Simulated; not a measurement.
# CH₅BGeO: single points with varied inputs, part 2 of 2

Gaussian basis; the settings change from run to run. Earlier steps stand in the parts before.

**8. B3LYP5/aug-pcseg-2**

This run has atoms shaken by 0.03 Å, finite nuclei, the search for lower states set to light.

in.yaml reads:

```yaml
crystal:
  periodic: [false, false, false]
  atoms:
    - {symbol: C, position_ang: [-0.069313, 1.310143, -1.043412]}
    - {symbol: B, position_ang: [0.225225, 0.052979, -0.184217]}
    - {symbol: O, position_ang: [1.212419, -0.823397, 0.150399]}
    - {symbol: Ge, position_ang: [-0.333163, -1.254326, 1.313193]}
    - {symbol: H, position_ang: [-0.386795, 2.102459, -0.392861]}
    - {symbol: H, position_ang: [0.790555, 1.559108, -1.658696]}
    - {symbol: H, position_ang: [-0.921682, 1.054860, -1.669265]}
    - {symbol: H, position_ang: [-0.541350, -2.740161, 0.939708]}
    - {symbol: H, position_ang: [0.222985, -1.197316, 2.731402]}
basis:
  gaussian: {orbitals: aug-pcseg-2, nuclear_model: gaussian}
hamiltonian: {xc: {name: B3LYP5}}
scf: {lower_state_search: light}
output: {forces: true}
```

The run is started by

```bash
dft run in.yaml --threads 2 --pin off --events-out ev --progress --plain --max-ram 4352MiB
```

What it wrote, shortened:

```text
Functional definition: B3LYP5
  name "B3LYP5"
  cite "Stephens, Devlin, Chabalowski & Frisch, J. Phys. Chem. 98, 11623 (1994) doi:10.1021/j100096a001"
  cite "Becke, Phys. Rev. A 38, 3098 (1988) doi:10.1103/PhysRevA.38.3098"
  cite "Lee, Yang & Parr, Phys. Rev. B 37, 785 (1988) doi:10.1103/PhysRevB.37.785"
  cite "Vosko, Wilk & Nusair, Can. J. Phys. 58, 1200 (1980) doi:10.1139/p80-159"
[...]
1365 factors; their error is unknown
[...]
mean field -60358.86038026 eV, -2218.1472062697 hartree, gradient 4.2e-5 eV, S^2 0.000000; 0 other end points of the search recorded, 0 dependent functions left out
[...]
reference -60358.86069612 eV, -2218.1472178772 hartree; 28, 28 occupied and 284, 284 virtual orbitals, 1365 factors
Total energy: -60358.86069612 eV, -2218.1472178772 hartree
Atom 0 at    -0.069313     1.310143    -1.043412 Å, force     0.056472    -1.231171    -0.041478 eV/Å
Atom 1 at     0.225225     0.052979    -0.184217 Å, force     1.925667    -1.596276     1.155038 eV/Å
Atom 2 at     1.212419    -0.823397     0.150399 Å, force    -1.749379     1.823197    -0.862892 eV/Å
Atom 3 at    -0.333163    -1.254326     1.313193 Å, force    -0.157487    -0.128358    -0.540811 eV/Å
Atom 4 at    -0.386795     2.102459    -0.392861 Å, force    -0.003462     0.609547     0.216032 eV/Å
Atom 5 at     0.790555     1.559108    -1.658696 Å, force     0.011857     0.288186    -0.049462 eV/Å
Atom 6 at    -0.921682     1.054860    -1.669265 Å, force    -0.110691     0.158587    -0.266028 eV/Å
Atom 7 at    -0.541350    -2.740161     0.939708 Å, force    -0.091195     0.032957     0.112938 eV/Å
Atom 8 at     0.222985    -1.197316     2.731402 Å, force     0.118219     0.043331     0.276662 eV/Å
Dipole moment:    -0.334378     0.276071    -0.064204 e Å
```

It took 13 s on 2 threads of Arm Neoverse V2, shared host; peak memory 1.1 GiB.

Largest force 2.755 eV/Å, dipole 2.11 D.

**9. CAM-B3LYP/def2-TZVP**

Set apart from the defaults: atoms shaken by 0.08 Å, a grid of angular degree 47, D3(BJ) dispersion, the search for lower states set to full.

in.yaml reads:

```yaml
crystal:
  periodic: [false, false, false]
  atoms:
    - {symbol: C, position_ang: [-0.156111, 1.325576, -1.216288]}
    - {symbol: B, position_ang: [0.185540, 0.124401, -0.168751]}
    - {symbol: O, position_ang: [1.156176, -0.791519, 0.209456]}
    - {symbol: Ge, position_ang: [-0.427467, -1.253263, 1.273623]}
    - {symbol: H, position_ang: [-0.300470, 2.035190, -0.407367]}
    - {symbol: H, position_ang: [0.784504, 1.443659, -1.571404]}
    - {symbol: H, position_ang: [-1.036113, 1.015986, -1.607557]}
    - {symbol: H, position_ang: [-0.530896, -2.889632, 0.864171]}
    - {symbol: H, position_ang: [0.146247, -1.200301, 2.647628]}
basis:
  gaussian: {orbitals: def2-TZVP, final_grid: {core_spheres: 20, valence_spheres: 16, degree: 47}}
hamiltonian: {xc: {name: CAM-B3LYP}, dispersion: d3bj}
scf: {lower_state_search: full}
output: {forces: true}
```

Same command.

What it wrote, shortened:

```text
Functional definition: CAM-B3LYP
  name "CAM-B3LYP"
  cite "Yanai, Tew & Handy, Chem. Phys. Lett. 393, 51 (2004) doi:10.1016/j.cplett.2004.06.011"
  cite "Iikura, Tsuneda, Yanai & Hirao, J. Chem. Phys. 115, 3540 (2001) doi:10.1063/1.1383587"
  cite "Becke, Phys. Rev. A 38, 3098 (1988) doi:10.1103/PhysRevA.38.3098"
  cite "Lee, Yang & Parr, Phys. Rev. B 37, 785 (1988) doi:10.1103/PhysRevB.37.785"
  cite "Vosko, Wilk & Nusair, Can. J. Phys. 58, 1200 (1980) doi:10.1139/p80-159"
[...]
  # Exact exchange under (alpha + beta erf(omega r))/r, Becke's under what is left of 1/r.
[...]
1109 factors; their error is unknown
306 factors; integrals over basis functions are off by at most 1.3e-5 eV
[...]
mean field -60362.44805993 eV, -2218.2790510657 hartree, gradient 1.9e-5 eV, S^2 0.000000; 0 other end points of the search recorded, 0 dependent functions left out
[...]
Total energy: -60362.57177177 eV, -2218.2835973919 hartree
Atom 0 at    -0.156111     1.325576    -1.216288 Å, force     1.064953    -1.923257     6.210112 eV/Å
Atom 1 at     0.185540     0.124401    -0.168751 Å, force     1.819965    -2.650742     0.378191 eV/Å
Atom 2 at     1.156176    -0.791519     0.209456 Å, force    -2.479346     2.984206    -1.177277 eV/Å
Atom 3 at    -0.427467    -1.253263     1.273623 Å, force     0.038934    -1.581101    -1.580738 eV/Å
Atom 4 at    -0.300470     2.035190    -0.407367 Å, force    -0.449086     0.916091    -0.324689 eV/Å
Atom 5 at     0.784504     1.443659    -1.571404 Å, force     2.255781     0.775346    -2.617559 eV/Å
Atom 6 at    -1.036113     1.015986    -1.607557 Å, force    -2.316151    -0.334440    -2.268709 eV/Å
Atom 7 at    -0.530896    -2.889632     0.864171 Å, force    -0.121173     1.789070     0.493890 eV/Å
Atom 8 at     0.146247    -1.200301     2.647628 Å, force     0.186122     0.024826     0.886779 eV/Å
Dipole moment:    -0.313707     0.328074    -0.042023 e Å
```

It took 7 s on 2 threads of Arm Neoverse V2, shared host; peak memory 0.45 GiB.

Largest force 6.588 eV/Å, dipole 2.19 D.

**10. B3LYP/x2c-TZVPPall**

This run has density fitting with def2-universal-jkfit, D3(BJ) dispersion.

in.yaml reads:

```yaml
crystal:
  periodic: [false, false, false]
  atoms:
    - {symbol: C, position_ang: [-0.090933, 1.263902, -1.051430]}
    - {symbol: B, position_ang: [0.234592, 0.052924, -0.148327]}
    - {symbol: O, position_ang: [1.201005, -0.764838, 0.141977]}
    - {symbol: Ge, position_ang: [-0.353925, -1.289791, 1.259894]}
    - {symbol: H, position_ang: [-0.392484, 2.119214, -0.440982]}
    - {symbol: H, position_ang: [0.768045, 1.547753, -1.664312]}
    - {symbol: H, position_ang: [-0.935167, 1.030625, -1.705566]}
    - {symbol: H, position_ang: [-0.555048, -2.774878, 0.899440]}
    - {symbol: H, position_ang: [0.212516, -1.231013, 2.692205]}
basis:
  gaussian: {orbitals: x2c-TZVPPall, fitting: {mean_field: def2-universal-jkfit}}
hamiltonian: {xc: {name: B3LYP}, dispersion: d3bj}
output: {forces: true}
```

Same command.

What it wrote, shortened:

```text
Functional definition: B3LYP
  name "B3LYP"
  cite "Stephens, Devlin, Chabalowski & Frisch, J. Phys. Chem. 98, 11623 (1994) doi:10.1021/j100096a001"
  cite "Becke, Phys. Rev. A 38, 3098 (1988) doi:10.1103/PhysRevA.38.3098"
  cite "Lee, Yang & Parr, Phys. Rev. B 37, 785 (1988) doi:10.1103/PhysRevB.37.785"
  cite "Vosko, Wilk & Nusair, Can. J. Phys. 58, 1200 (1980) doi:10.1139/p80-159"
[...]
583 factors; integrals over basis functions are off by at most 1.1e0 eV
[...]
mean field -60959.31377694 eV, -2240.2134615958 hartree, gradient 3.7e-5 eV, S^2 0.000000; 0 other end points of the search recorded, 0 dependent functions left out
[...]
reference -60959.31404522 eV, -2240.2134714546 hartree; 28, 28 occupied and 183, 183 virtual orbitals, 583 factors
Total energy: -60959.58007176 eV, -2240.2232477497 hartree
Relativity: scalar
Atom 0 at    -0.090933     1.263902    -1.051430 Å, force    -0.080618     0.045983    -0.003392 eV/Å
Atom 1 at     0.234592     0.052924    -0.148327 Å, force     0.241593    -0.053658    -0.057604 eV/Å
Atom 2 at     1.201005    -0.764838     0.141977 Å, force     0.170832     0.155262    -0.206695 eV/Å
Atom 3 at    -0.353925    -1.289791     1.259894 Å, force    -0.422858    -0.120912     0.284865 eV/Å
Atom 4 at    -0.392484     2.119214    -0.440982 Å, force     0.015465    -0.027086    -0.043310 eV/Å
Atom 5 at     0.768045     1.547753    -1.664312 Å, force    -0.041567    -0.018479     0.033573 eV/Å
Atom 6 at    -0.935167     1.030625    -1.705566 Å, force     0.041598     0.026039     0.018510 eV/Å
Atom 7 at    -0.555048    -2.774878     0.899440 Å, force     0.052930     0.027162     0.022583 eV/Å
Atom 8 at     0.212516    -1.231013     2.692205 Å, force     0.022625    -0.034310    -0.048529 eV/Å
Dipole moment:    -0.324726     0.243541    -0.070600 e Å
```

It took 3.8 s on 2 threads of Arm Neoverse V2, shared host; peak memory 0.31 GiB.

Largest force 0.524 eV/Å, dipole 1.98 D.

**11. The runs in one table**

| level | charge | multiplicity | geometry | functions | energy (eV) | time |
| --- | --- | --- | --- | --- | --- | --- |
| PBEsol/def2-SVP | 0 | 1 | relaxed | 99 | -60281.386 | 1.1 s |
| B97M-V/cc-pVTZ-DK | -1 | 2 | relaxed | 203 | -60943.387 | 38 s |
| wB97/def2-TZVPP | 0 | 1 | shaken | 211 | -60365.502 | 43 s |
| B3LYP5/aug-pcseg-2 | 0 | 1 | shaken | 312 | -60355.904 | 8 s |
| HSE06/STO-3G | 0 | 1 | relaxed | 38 | -59649.665 | 0.65 s |
| PBEsol/cc-pVDZ | -1 | 2 | relaxed | 94 | -60289.500 | 4.2 s |
| B3LYP5/aug-pcseg-2 | 0 | 1 | shaken | 312 | -60358.861 | 13 s |
| CAM-B3LYP/def2-TZVP | 0 | 1 | shaken | 171 | -60362.572 | 7 s |
| B3LYP/x2c-TZVPPall | 0 | 1 | relaxed | 211 | -60959.580 | 3.8 s |

**12. Outcome**

The summary covers parts 1 to 2.

| quantity | value |
| --- | --- |
| runs | 9 |
| quickest | HSE06/STO-3G, 0.65 s |
| slowest | wB97/def2-TZVPP, 43 s |
| spread of total energies, same state and geometry | 1309.9 eV |
| dipole, same state and geometry | 0.61 to 1.98 D |

Run time spans a factor of 66, from HSE06/STO-3G to wB97/def2-TZVPP. The jobs differ in tasks and options as well as level. The totals spread over 1310 eV; they can't be compared across methods or bases. Some of these runs are scalar-relativistic and others not, which shifts the totals of all-electron atoms past neon by eV; core potentials, where a basis has them, take the core out of the total altogether. At the PBE0-D4/def2-TZVP geometry and in the same state, runs without warnings or point charges leave forces up to 2.81 eV/Å (HSE06/STO-3G), against 6.6 eV/Å where the atoms were moved.
